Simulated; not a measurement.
# BAs: under pressure

The task, for BAs: put it under pressure.

Method: DFT r2SCAN, scalar-relativistic, plane waves, PAW.

### Step 1. Starting point

Symmetry: F-43m, No. 216, cubic system. Conventional cell: a = 4.777 Å, b = 4.777 Å, c = 4.777 Å, α = 90.00°, β = 90.00°, γ = 90.00°. B (site symmetry -43m) is surrounded by 4 As at 2.07 Å. Around As (site symmetry -43m) lie 4 B at 2.07 Å.

As a file:

```cif
data_structure
_symmetry_space_group_name_H-M 'F-43m'
_symmetry_Int_Tables_number 216
_cell_length_a 4.7770
_cell_length_b 4.7770
_cell_length_c 4.7770
_cell_angle_alpha 90.000
_cell_angle_beta 90.000
_cell_angle_gamma 90.000
_cell_volume 109.01
loop_
_atom_site_label
_atom_site_type_symbol
_atom_site_symmetry_multiplicity
_atom_site_Wyckoff_symbol
_atom_site_fract_x
_atom_site_fract_y
_atom_site_fract_z
_atom_site_occupancy
B1 B 4 a 0.00000 0.00000 0.00000 1
As1 As 4 d 0.25000 0.25000 0.75000 1
```

### Step 2. The cell under 19.4 GPa

What is minimised here is the enthalpy; the energy can go up as the cell is squeezed.

input.yaml reads:

```yaml
crystal:
  lattice:
    - [0.0, 2.3885, 2.3885]
    - [2.3885, 0.0, 2.3885]
    - [2.3885, 2.3885, 0.0]
  atoms:
    - { symbol: B, position: [0.0, 0.0, 0.0] }
    - { symbol: As, position: [0.25, 0.25, 0.25] }
basis:
  ecutwfc: 500
kpoints:
  mp_grid: { grid: [8, 8, 8] }
hamiltonian:
  xc: r2scan
scf:
  occupations: { method: gaussian, width: 0.1 }
output:
  forces: true
  stress: true
  eigenvalues: true
relax:
  adjacent_minimum: "off"
  f_tol: 0.05
  max_steps: 60
  cell: { stress_tol: 0.3, p_target: 19.4 }
```

On the command line:

```bash
> dft run input.yaml --threads 2 --pin off --max-ram 5120MiB --backend cpu --events-out ev --progress --plain --runs-dir out
```

The log of the run:

```text
Warning: RAYON_NUM_THREADS=2 ignored (pool sized by the plan → 2); use --threads N
Engine: dft, x86_64-unknown-linux-gnu
Pseudopotentials: kind: paw
Pseudopotential: B, paw, valence charge 3, recommended cutoff 500 eV (meta_gga), B.paw
Pseudopotential: As, paw, valence charge 15, recommended cutoff 500 eV (meta_gga), As.paw
Functional definition: r2SCAN
  parameter k0 = 0.174
  parameter k1 = 0.065
  parameter a1 = 4.9479
  exchange = r2scan_x(k0 = k0, k1 = k1, a1 = a1)
  correlation = r2scan_c
Crystal: 2 atoms, lattice volume = 27.252 Å³
Basis set: ecut = 500 eV, 701 PW (Γ), exchange–correlation on 100×100×100 points (64 copies of the dense FFT grid, shifted against one another)
Bands: 13, of which v1, the nominal top of the filled ones, is band 9 counted from 1 (8 counted from 0)
Symmetry: 24 space group operations
Space group: F-43m (ITA 216), of the structure as read, at distance tolerance 3.0e-5 Å
k-points: 29 of 512 (time reversal used)
Non-local potential: B, projectors of the file, l = 0: 2, l = 1: 2, l = 2: 1
Non-local potential: As, projectors of the file, l = 0: 2, l = 1: 2, l = 2: 3, l = 3: 1
PAW form: soft (Blöchl's): semilocal exchange-correlation on the pseudo side does not see the compensation charge
PAW frozen core: B, regenerated for the run's functional (the file was generated under x = pbe(κ = 0.804, μ = 0.2195149727645171), c = pbe(β = 0.06672455060314922))
PAW frozen core: As, regenerated for the run's functional (the file was generated under x = pbe(κ = 0.804, μ = 0.2195149727645171), c = pbe(β = 0.06672455060314922))
PAW one-centre angular grid: B, 302 points (default); XC on 160 Gauss nodes
PAW one-centre angular grid: As, 590 points (default); XC on 160 Gauss nodes
Initial density: superposition of atomic densities (neutral atoms: chi_scale 0, normalization atom), corrected by the library's trained network
Initial wavefunctions: pseudopotential atomic-orbital guess
Functional: x = r2scan, c = r2scan; τ floored in thin density (d = 2e-4 eV/Å³)
SCF iter   1: F=—  HF=-5021.314760 eV  |F-HF|=—  |Δ(HF+E_count)|=         —  Δρ=5.91e-3  dr2=1.05e-2  dr2_τ=9.55e-2  ethr=1.77e-3  ⟨swp⟩=5.2  Hψ=2163  notcnv=0
preconditioner: auto → none  [insulator: Δε(μ)=1.351 eV  Ē_g=13.196 eV  σ=0.100 eV  W_gap=1.00  n_scr=8 (ndim 8)  ℏωp=20.1 eV  f_vac=0.000  D(μ)=0.00/eV (n_scr^D=0)  ε∞_Penn≈3.3]
SCF iter   2: F=—  HF=-5021.339217 eV  |F-HF|=—  |Δ(HF+E_count)|=   2.45e-2  Δρ=2.43e-3  dr2=8.58e-4  dr2_τ=1.15e-4  ethr=5.83e-5  ⟨swp⟩=2.0  Hψ=986  notcnv=0
SCF iter   3: F=—  HF=-5021.339300 eV  |F-HF|=—  |Δ(HF+E_count)|=   8.35e-5  Δρ=1.31e-3  dr2=2.09e-4  dr2_τ=3.19e-6  ethr=4.77e-6  ⟨swp⟩=2.0  Hψ=636  notcnv=0
SCF iter   4: F=—  HF=-5021.339364 eV  |F-HF|=—  |Δ(HF+E_count)|=   6.34e-5  Δρ=1.44e-4  dr2=2.72e-6  dr2_τ=1.18e-7  ethr=1.16e-6  ⟨swp⟩=1.0  Hψ=377  notcnv=0
SCF iter   5: F=—  HF=-5021.339366 eV  |F-HF|=—  |Δ(HF+E_count)|=   1.86e-6  Δρ=2.09e-5  dr2=5.34e-8  dr2_τ=2.21e-9  ethr=1.51e-8  ⟨swp⟩=2.2  Hψ=463  notcnv=0
SCF iter   6: F=-5021.339366 eV  HF=-5021.339366 eV  |F-HF|=1.32e-9  |Δ(HF+E_count)|=   2.80e-9  Δρ=7.10e-6  dr2=9.04e-9  dr2_τ=2.84e-10  ethr=2.97e-10  ⟨swp⟩=2.2  Hψ=1331  notcnv=0
SCF 1 converged in 6 iterations: F = -5021.339366 eV  dr2 = 9.04e-9
relax step   1: F+E_penalty+E_count = -5021.33936575 eV  Δ(F+E_penalty+E_count) = +0.000e0 eV  max|allowed force component| = 3.302e-16 eV/Å  Δτ_max = 0.0000 Å  P = +0.611 GPa  Ω = 27.252 Å³  (6 SCF iters, dr2 threshold 1.00e-7 eV, accepted)
Crystal: 2 atoms, lattice volume = 24.654 Å³
Basis set: ecut = 500 eV, 609 PW (Γ), exchange–correlation on 100×100×100 points (64 copies of the dense FFT grid, shifted against one another)
Initial density: handed on by an earlier stage of this run
Initial wavefunctions: those handed on with the density
iter 1 solved again at ethr=4.18e-4 eV; its pass at ethr=3.10e-3 eV (dr2=7.52e-2 eV) is discarded
SCF iter   1: F=—  HF=-5021.178674 eV  |F-HF|=—  |Δ(HF+E_count)|=         —  Δρ=1.49e-2  dr2=7.60e-2  dr2_τ=1.98e-2  ethr=4.18e-4  ⟨swp⟩=1.0  Hψ=2569  notcnv=0
preconditioner: auto → none  [insulator: Δε(μ)=1.329 eV  Ē_g=14.051 eV  σ=0.100 eV  W_gap=1.00  n_scr=8 (ndim 8)  ℏωp=21.2 eV  f_vac=0.000  D(μ)=0.00/eV (n_scr^D=0)  ε∞_Penn≈3.3]
SCF iter   2: F=—  HF=-5021.198766 eV  |F-HF|=—  |Δ(HF+E_count)|=   2.01e-2  Δρ=3.40e-3  dr2=3.36e-3  dr2_τ=4.05e-4  ethr=4.18e-4  ⟨swp⟩=2.1  Hψ=587  notcnv=0
SCF iter   3: F=—  HF=-5021.198705 eV  |F-HF|=—  |Δ(HF+E_count)|=   6.16e-5  Δρ=1.27e-3  dr2=3.92e-4  dr2_τ=2.06e-5  ethr=1.87e-5  ⟨swp⟩=2.9  Hψ=666  notcnv=0
SCF iter   4: F=—  HF=-5021.198727 eV  |F-HF|=—  |Δ(HF+E_count)|=   2.18e-5  Δρ=2.89e-4  dr2=1.70e-5  dr2_τ=4.41e-7  ethr=2.18e-6  ⟨swp⟩=3.0  Hψ=647  notcnv=0
SCF iter   5: F=—  HF=-5021.198727 eV  |F-HF|=—  |Δ(HF+E_count)|=   6.46e-8  Δρ=8.23e-5  dr2=7.33e-7  dr2_τ=2.51e-8  ethr=9.44e-8  ⟨swp⟩=2.0  Hψ=638  notcnv=0
SCF iter   6: F=-5021.198727 eV  HF=-5021.198727 eV  |F-HF|=2.86e-8  |Δ(HF+E_count)|=   6.72e-7  Δρ=1.17e-5  dr2=4.06e-8  dr2_τ=8.99e-10  ethr=1.11e-9  ⟨swp⟩=5.1  Hψ=1662  notcnv=0
SCF 2 converged in 6 iterations: F = -5021.198727 eV  dr2 = 4.06e-8
relax step   2: F+E_penalty+E_count = -5021.19872721 eV  Δ(F+E_penalty+E_count) = +1.406e-1 eV  max|allowed force component| = 7.806e-17 eV/Å  Δτ_max = 0.0000 Å  P = +18.182 GPa  Ω = 24.654 Å³  energy of the carried Pulay correction = +3.835e-4 eV  (6 SCF iters, dr2 threshold 2.00e-7 eV, accepted)
Crystal: 2 atoms, lattice volume = 24.493 Å³
iter 1 solved again at ethr=2.20e-6 eV; its pass at ethr=3.10e-3 eV (dr2=3.95e-4 eV) is discarded
SCF iter   1: F=—  HF=-5021.179594 eV  |F-HF|=—  |Δ(HF+E_count)|=         —  Δρ=1.05e-3  dr2=3.77e-4  dr2_τ=9.73e-5  ethr=2.20e-6  ⟨swp⟩=1.4  Hψ=2230  notcnv=0
preconditioner: auto → none  [insulator: Δε(μ)=1.276 eV  Ē_g=14.078 eV  σ=0.100 eV  W_gap=1.00  n_scr=8 (ndim 8)  ℏωp=21.2 eV  f_vac=0.000  D(μ)=0.00/eV (n_scr^D=0)  ε∞_Penn≈3.3]
SCF iter   2: F=—  HF=-5021.179694 eV  |F-HF|=—  |Δ(HF+E_count)|=   9.92e-5  Δρ=2.46e-4  dr2=1.76e-5  dr2_τ=1.81e-6  ethr=2.09e-6  ⟨swp⟩=2.0  Hψ=462  notcnv=0
SCF iter   3: F=—  HF=-5021.179693 eV  |F-HF|=—  |Δ(HF+E_count)|=   5.83e-7  Δρ=8.47e-5  dr2=1.66e-6  dr2_τ=8.81e-8  ethr=9.79e-8  ⟨swp⟩=2.7  Hψ=642  notcnv=0
SCF iter   4: F=-5021.179693 eV  HF=-5021.179693 eV  |F-HF|=3.63e-8  |Δ(HF+E_count)|=   1.44e-7  Δρ=1.94e-5  dr2=7.58e-8  dr2_τ=1.96e-9  ethr=1.11e-9  ⟨swp⟩=5.5  Hψ=1840  notcnv=0
SCF 3 converged in 4 iterations: F = -5021.179693 eV  dr2 = 7.58e-8
relax step   3: F+E_penalty+E_count = -5021.17969303 eV  Δ(F+E_penalty+E_count) = +1.903e-2 eV  max|allowed force component| = 5.175e-17 eV/Å  Δτ_max = 0.0000 Å  P = +19.585 GPa  Ω = 24.493 Å³  energy of the carried Pulay correction = +4.087e-4 eV  (4 SCF iters, dr2 threshold 2.00e-7 eV, accepted)
Basis set: ecut = 500 eV, 609 PW (Γ), exchange–correlation on 96×96×96 points (64 copies of the dense FFT grid, shifted against one another)
Initial wavefunctions: pseudopotential atomic-orbital guess (no wavefunctions were taken with the density)
iter 1 solved again at ethr=4.98e-8 eV; its pass at ethr=3.10e-3 eV (dr2=8.96e-6 eV) is discarded
SCF iter   1: F=—  HF=-5021.179349 eV  |F-HF|=—  |Δ(HF+E_count)|=         —  Δρ=6.38e-5  dr2=1.50e-7  dr2_τ=3.37e-7  ethr=4.98e-8  ⟨swp⟩=2.7  Hψ=3039  notcnv=0
preconditioner: auto → none  [insulator: Δε(μ)=1.272 eV  Ē_g=14.076 eV  σ=0.100 eV  W_gap=1.00  n_scr=8 (ndim 8)  ℏωp=21.2 eV  f_vac=0.000  D(μ)=0.00/eV (n_scr^D=0)  ε∞_Penn≈3.3]
SCF iter   2: F=—  HF=-5021.179349 eV  |F-HF|=—  |Δ(HF+E_count)|=   3.21e-7  Δρ=3.29e-5  dr2=3.64e-8  dr2_τ=2.86e-8  ethr=8.31e-10  ⟨swp⟩=2.0  Hψ=638  notcnv=0
SCF iter   3: F=—  HF=-5021.179349 eV  |F-HF|=—  |Δ(HF+E_count)|=   2.32e-7  Δρ=1.20e-5  dr2=4.79e-9  dr2_τ=2.87e-9  ethr=2.02e-10  ⟨swp⟩=2.0  Hψ=493  notcnv=0
SCF iter   4: F=-5021.179349 eV  HF=-5021.179349 eV  |F-HF|=3.46e-11  |Δ(HF+E_count)|=   3.79e-8  Δρ=6.88e-7  dr2=5.87e-11  dr2_τ=4.54e-12  ethr=4.00e-12  ⟨swp⟩=3.0  Hψ=1460  notcnv=0
SCF 4 converged in 4 iterations: F = -5021.179349 eV  dr2 = 5.87e-11
relax step   4: F+E_penalty+E_count = -5021.17934881 eV  Δ(F+E_penalty+E_count) = +3.442e-4 eV  max|allowed force component| = 4.944e-17 eV/Å  Δτ_max = 0.0000 Å  P = +19.577 GPa  Ω = 24.493 Å³  stress off target by 1.77e-1 GPa  SCF on the basis re-selected at this cell (its energy is not comparable with the rows above)  (4 SCF iters)
basis re-selected at this cell: Δ(F+E_penalty+E_count) = +3.442e-4 eV, ΔP = -0.008 GPa vs the last step (what re-selecting the basis moved, of the pressure what is left beyond the Pulay correction that the steps carried, after the strain that the cell walked since its last selection, with what the two solves' SCF thresholds leave and, on support functions, any second-order correction that the steps lacked; it is no measure of the basis error at this ecutwfc). The dense FFT grid was sized anew with the basis: this SCF ran on 24×24×24 points, the steps before it on 25×25×25, so part of this shift can come from that change (see relax.cell in the input reference). This SCF's stress stands 1.77e-1 GPa from its target on what of the cell is left free (relax.cell.stress_tol is 3.00e-1 GPa) and its largest allowed force component is 4.94e-17 eV/Å (relax.f_tol is 5.00e-2 eV/Å): within both
SCF converged after 4 iterations
Free energy (F): -5021.179349 eV
Harris-Foulkes:  -5021.179349 eV  (|F-HF|=3.46e-11)
Internal energy: -5021.179349 eV  (E = F + TS)
E sigma→0 (E₀):  -5021.179349 eV
Fermi energy:    13.475870 eV
--- Per-component energies (eV) ---
  E_band       = -195.871196
  E_kinetic    = 156.713054
  E_local      = -1599.661463  (includes V_loc(G=0)·N_el)
  E_nonlocal   = -657.367721
  E_hartree    = 905.683278
  E_xc         = -107.542944
  E_vxc        = -128.309439  (∫ρ·V_xc dr)
  E_paw        = -1929.223670  (= ΣΔE_a)
  E_vpaw       = 215.047617  (= ΣTr[D̂ρ^β])
  E_aug_tail   = -0.000008  (compensation charges beyond the density's cutoff)
  E_vtau       = 6.340121  (kinetic-family band-sum trace: ∫τ·v_τ [+ j·A + Jᵃ·Aᵃ] dr)
  E_ewald      = -1788.304026
  E_core_change = -1.475850  (= ΣΔE_core)
  E_smearing   = -0.000000  (= −TS)
  E_closure    = 0.000000  (closes the sum)
  Σ components = -5021.179349   (vs F -5021.179349, Δ=0.00e0)
--- Forces (eV/Å), atoms counted from 1 ---
  atom   1  B      0.00000000     0.00000000    -0.00000000
  atom   2  As    -0.00000000    -0.00000000    -0.00000000
  max |Σ_I F_I| component: 8.62e-17 eV/Å
--- Stress (GPa, compression-positive) ---
       19.576906      -0.000000      -0.000000
       -0.000000      19.576906       0.000000
       -0.000000       0.000000      19.576906
  P = ⅓ Tr σ = 19.5769 GPa (195.769 kbar)
--- Band table (eV; the first three rows and the last of 29) ---
  k-point 0: bands = ["-23.9579", "-23.9579", "-23.9579", "-23.9172", "-23.9172", "-4.3859", "12.8423", "12.8423", "12.8423", "16.4159", "16.4159", "16.4159", "19.4162"]
  k-point 1: bands = ["-23.9570", "-23.9559", "-23.9559", "-23.9171", "-23.9171", "-4.0898", "10.6447", "12.3155", "12.3155", "16.9001", "17.1046", "17.1046", "20.4475"]
  k-point 2: bands = ["-23.9551", "-23.9517", "-23.9517", "-23.9163", "-23.9163", "-3.2222", "7.2695", "11.4814", "11.4814", "16.7860", "17.9990", "17.9990", "22.1745"]
  k-point 28: bands = ["-23.9523", "-23.9452", "-23.9311", "-23.9224", "-23.9121", "0.9022", "3.7015", "6.3992", "6.7250", "18.5638", "19.9279", "20.3020", "20.9454"]
--- Relaxed structure (3 steps of the walk, 3 accepted, 1 SCFs on fresh bases) ---
  F+E_penalty+E_count = -5021.17934881 eV   max|allowed force component| = 4.944e-17 eV/Å   (the final SCF, on the basis selected at the relaxed cell)
  cell:  # Å, volume = 24.4926 Å³
    - [-1.0190744065791202e-34, 2.3049847910525147, 2.3049847910525147]
    - [2.3049847910525147, 5.503001795527237e-33, 2.3049847910525147]
    - [2.3049847910525147, 2.3049847910525147, 5.604909236185149e-33]
  atoms:
    - { symbol: B, position: [-1.3606894624883652e-33, 9.911194850223895e-34, 1.1591058384160147e-33] }
    - { symbol: As, position: [0.25, 0.25, 0.25] }
```

Wall time 13 s (2 threads of Intel Xeon at 2.50GHz (Skylake/Cascade Lake), shared host); peak memory 0.4 GiB.

The steps of the relaxation:

| step | E - E(step 1) (eV/cell) | largest force component (eV/Å) | pressure (GPa) | volume (Å³) |
| --- | --- | --- | --- | --- |
| 1 | 0.0000 | 0.0000 | 0.61 | 27.25 |
| 2 | 0.1406 | 0.0000 | 18.18 | 24.65 |
| 3 | 0.1597 | 0.0000 | 19.58 | 24.49 |
| 4 | 0.1600 | 0.0000 | 19.58 | 24.49 |

Step 1 is the start. Step 4 repeats the geometry before it on a plane-wave basis chosen anew for that cell, so its energy need not be comparable with the rows above.

Lengths and angles in the start's conventional setting:

«Before» is this run's own start.

|  | before | after | change |
| --- | --- | --- | --- |
| a (Å) | 4.777 | 4.610 | -3.5 % |
| b (Å) | 4.777 | 4.610 | -3.5 % |
| c (Å) | 4.777 | 4.610 | -3.5 % |
| volume (Å³/atom) | 13.63 | 12.25 | -10.1 % |
| shortest distance (Å) | 2.069 | 1.996 | -3.5 % |
| space group (0.01 Å) | F-43m | F-43m | same |

Forces and stress were held to the start's 24 operations: a distortion of lower symmetry was not tested.

### Step 3. The cell under 19.4 GPa

At a set pressure the run lowers the enthalpy E + PV, so the energy alone may rise along the way.

Edit input.yaml of step 2 so:

```diff
@@ -2,5 +2,5 @@
   lattice:
-    - [0.0, 2.3885, 2.3885]
-    - [2.3885, 0.0, 2.3885]
-    - [2.3885, 2.3885, 0.0]
+    - [0.0, 2.3049847911, 2.3049847911]
+    - [2.3049847911, 0.0, 2.3049847911]
+    - [2.3049847911, 2.3049847911, 0.0]
   atoms:
```

On the command line:

```bash
> dft run input.yaml --threads 2 --pin off --max-ram 5120MiB --backend cpu --events-out ev --progress --plain --runs-dir out
```

The log of the run:

```text
Warning: RAYON_NUM_THREADS=2 ignored (pool sized by the plan → 2); use --threads N
[... 10 set-up lines as earlier in the session ...]
Crystal: 2 atoms, lattice volume = 24.493 Å³
Basis set: ecut = 500 eV, 609 PW (Γ), exchange–correlation on 96×96×96 points (64 copies of the dense FFT grid, shifted against one another)
Bands: 13, of which v1, the nominal top of the filled ones, is band 9 counted from 1 (8 counted from 0)
[... 1 set-up line as earlier in the session ...]
Space group: F-43m (ITA 216), of the structure as read, at distance tolerance 2.9e-5 Å
k-points: 29 of 512 (time reversal used)
[... 10 set-up lines as earlier in the session ...]
SCF iter   1: F=—  HF=-5021.147233 eV  |F-HF|=—  |Δ(HF+E_count)|=         —  Δρ=5.73e-3  dr2=8.27e-3  dr2_τ=1.32e-1  ethr=1.77e-3  ⟨swp⟩=5.0  Hψ=2199  notcnv=0
preconditioner: auto → none  [insulator: Δε(μ)=1.236 eV  Ē_g=14.102 eV  σ=0.100 eV  W_gap=1.00  n_scr=8 (ndim 8)  ℏωp=21.2 eV  f_vac=0.000  D(μ)=0.00/eV (n_scr^D=0)  ε∞_Penn≈3.3]
SCF iter   2: F=—  HF=-5021.179166 eV  |F-HF|=—  |Δ(HF+E_count)|=   3.19e-2  Δρ=2.59e-3  dr2=8.60e-4  dr2_τ=9.67e-5  ethr=4.59e-5  ⟨swp⟩=2.0  Hψ=986  notcnv=0
SCF iter   3: F=—  HF=-5021.179272 eV  |F-HF|=—  |Δ(HF+E_count)|=   1.06e-4  Δρ=1.41e-3  dr2=2.29e-4  dr2_τ=4.31e-6  ethr=4.78e-6  ⟨swp⟩=2.0  Hψ=638  notcnv=0
SCF iter   4: F=—  HF=-5021.179348 eV  |F-HF|=—  |Δ(HF+E_count)|=   7.62e-5  Δρ=1.21e-4  dr2=1.73e-6  dr2_τ=1.24e-7  ethr=1.27e-6  ⟨swp⟩=1.0  Hψ=377  notcnv=0
SCF iter   5: F=—  HF=-5021.179349 eV  |F-HF|=—  |Δ(HF+E_count)|=   5.20e-7  Δρ=1.71e-5  dr2=3.39e-8  dr2_τ=2.04e-9  ethr=9.61e-9  ⟨swp⟩=2.0  Hψ=489  notcnv=0
SCF iter   6: F=-5021.179349 eV  HF=-5021.179349 eV  |F-HF|=2.53e-9  |Δ(HF+E_count)|=   1.20e-8  Δρ=4.70e-6  dr2=1.92e-9  dr2_τ=9.76e-11  ethr=1.88e-10  ⟨swp⟩=2.3  Hψ=1481  notcnv=0
SCF 1 converged in 6 iterations: F = -5021.179349 eV  dr2 = 1.92e-9
relax step   1: F+E_penalty+E_count = -5021.17934881 eV  Δ(F+E_penalty+E_count) = +0.000e0 eV  max|allowed force component| = 2.486e-16 eV/Å  Δτ_max = 0.0000 Å  P = +19.577 GPa  Ω = 24.493 Å³  (6 SCF iters, dr2 threshold 1.00e-7 eV, accepted)
[... 2 set-up lines as earlier in the session ...]
iter 1 solved again at ethr=4.55e-8 eV; its pass at ethr=3.10e-3 eV (dr2=8.19e-6 eV) is discarded
SCF iter   1: F=—  HF=-5021.179349 eV  |F-HF|=—  |Δ(HF+E_count)|=         —  Δρ=4.67e-6  dr2=1.89e-9  dr2_τ=9.37e-11  ethr=4.55e-8  ⟨swp⟩=2.7  Hψ=3091  notcnv=0
preconditioner: auto → none  [insulator: Δε(μ)=1.273 eV  Ē_g=14.076 eV  σ=0.100 eV  W_gap=1.00  n_scr=8 (ndim 8)  ℏωp=21.2 eV  f_vac=0.000  D(μ)=0.00/eV (n_scr^D=0)  ε∞_Penn≈3.3]
SCF iter   2: F=—  HF=-5021.179349 eV  |F-HF|=—  |Δ(HF+E_count)|=   2.74e-7  Δρ=2.33e-6  dr2=3.79e-10  dr2_τ=3.61e-11  ethr=4.00e-12  ⟨swp⟩=3.9  Hψ=1890  notcnv=0
SCF iter   3: F=-5021.179349 eV  HF=-5021.179349 eV  |F-HF|=4.55e-11  |Δ(HF+E_count)|=  7.81e-10  Δρ=3.91e-7  dr2=2.98e-11  dr2_τ=1.09e-12  ethr=2.11e-12  ⟨swp⟩=2.0  Hψ=1247  notcnv=0
SCF 2 converged in 3 iterations: F = -5021.179349 eV  dr2 = 2.98e-11
relax step   2: F+E_penalty+E_count = -5021.17934881 eV  Δ(F+E_penalty+E_count) = -2.929e-10 eV  max|allowed force component| = 2.128e-16 eV/Å  Δτ_max = 0.0000 Å  P = +19.577 GPa  Ω = 24.493 Å³  stress off target by 1.77e-1 GPa  SCF on the basis re-selected at this cell (its energy is not comparable with the rows above)  (3 SCF iters)
basis re-selected at this cell: Δ(F+E_penalty+E_count) = -2.929e-10 eV, ΔP = +0.000 GPa vs the last step (what re-selecting the basis moved, of the pressure what is left beyond the Pulay correction that the steps carried, after the strain that the cell walked since its last selection, with what the two solves' SCF thresholds leave and, on support functions, any second-order correction that the steps lacked; it is no measure of the basis error at this ecutwfc). This SCF's stress stands 1.77e-1 GPa from its target on what of the cell is left free (relax.cell.stress_tol is 3.00e-1 GPa) and its largest allowed force component is 2.13e-16 eV/Å (relax.f_tol is 5.00e-2 eV/Å): within both
SCF converged after 3 iterations
Free energy (F): -5021.179349 eV
Harris-Foulkes:  -5021.179349 eV  (|F-HF|=4.55e-11)
Internal energy: -5021.179349 eV  (E = F + TS)
E sigma→0 (E₀):  -5021.179349 eV
Fermi energy:    13.475874 eV
--- Per-component energies (eV) ---
  E_band       = -195.870983
  E_kinetic    = 156.713055
  E_local      = -1599.661418  (includes V_loc(G=0)·N_el)
  E_nonlocal   = -657.367651
  E_hartree    = 905.683235
  E_xc         = -107.542944
  E_vxc        = -128.309439  (∫ρ·V_xc dr)
  E_paw        = -1929.223742  (= ΣΔE_a)
  E_vpaw       = 215.047688  (= ΣTr[D̂ρ^β])
  E_aug_tail   = -0.000008  (compensation charges beyond the density's cutoff)
  E_vtau       = 6.340121  (kinetic-family band-sum trace: ∫τ·v_τ [+ j·A + Jᵃ·Aᵃ] dr)
  E_ewald      = -1788.304026
  E_core_change = -1.475850  (= ΣΔE_core)
  E_smearing   = -0.000000  (= −TS)
  E_closure    = 0.000000  (closes the sum)
  Σ components = -5021.179349   (vs F -5021.179349, Δ=0.00e0)
--- Forces (eV/Å), atoms counted from 1 ---
  atom   1  B      0.00000000    -0.00000000    -0.00000000
  atom   2  As     0.00000000    -0.00000000    -0.00000000
  max |Σ_I F_I| component: 4.63e-16 eV/Å
--- Stress (GPa, compression-positive) ---
       19.576915      -0.000000      -0.000000
       -0.000000      19.576915       0.000000
       -0.000000       0.000000      19.576915
  P = ⅓ Tr σ = 19.5769 GPa (195.769 kbar)
--- Band table (eV; the first three rows and the last of 29) ---
  k-point 0: bands = ["-23.9578", "-23.9578", "-23.9578", "-23.9172", "-23.9172", "-4.3859", "12.8423", "12.8423", "12.8423", "16.4159", "16.4159", "16.4159", "19.4162"]
  k-point 1: bands = ["-23.9570", "-23.9558", "-23.9558", "-23.9171", "-23.9171", "-4.0898", "10.6447", "12.3156", "12.3156", "16.9001", "17.1046", "17.1046", "20.4475"]
  k-point 2: bands = ["-23.9551", "-23.9516", "-23.9516", "-23.9163", "-23.9163", "-3.2222", "7.2695", "11.4814", "11.4814", "16.7860", "17.9990", "17.9990", "22.1745"]
  k-point 28: bands = ["-23.9522", "-23.9451", "-23.9311", "-23.9223", "-23.9121", "0.9022", "3.7015", "6.3992", "6.7250", "18.5638", "19.9280", "20.3020", "20.9454"]
--- Relaxed structure (1 steps of the walk, 1 accepted, 1 SCFs on fresh bases) ---
  F+E_penalty+E_count = -5021.17934881 eV   max|allowed force component| = 2.128e-16 eV/Å   (the final SCF, on the basis selected at the relaxed cell)
  cell:  # Å, volume = 24.4926 Å³
    - [0.0, 2.3049847911, 2.3049847911]
    - [2.3049847911, 0.0, 2.3049847911]
    - [2.3049847911, 2.3049847911, 0.0]
  atoms:
    - { symbol: B, position: [0.0, 0.0, 0.0] }
    - { symbol: As, position: [0.25, 0.25, 0.25] }
```

It took 6.3 s on 2 threads of Intel Xeon at 2.50GHz (Skylake/Cascade Lake), shared host; peak memory 0.38 GiB.

Step by step:

```csv
step,energy from step 1 (eV/cell),largest force component (eV/Å),pressure (GPa),volume (Å³)
1,0.0000,0.0000,19.58,24.49
2,0.0000,0.0000,19.58,24.49
```

Step 1 is the start. Step 2 repeats the geometry before it on a plane-wave basis chosen anew for that cell, so its energy need not be comparable with the rows above.

Lengths and angles in the start's conventional setting:

«Before» is this run's own start.

|  | before | after | change |
| --- | --- | --- | --- |
| a (Å) | 4.610 | 4.610 | 0.0 % |
| b (Å) | 4.610 | 4.610 | 0.0 % |
| c (Å) | 4.610 | 4.610 | 0.0 % |
| volume (Å³/atom) | 12.25 | 12.25 | 0.0 % |
| shortest distance (Å) | 1.996 | 1.996 | 0.0 % |
| space group (0.01 Å) | F-43m | F-43m | same |

The run keeps the 24 symmetry operations of the start, so it could not have lowered the symmetry.

(Part 1 of 3 ends here.)
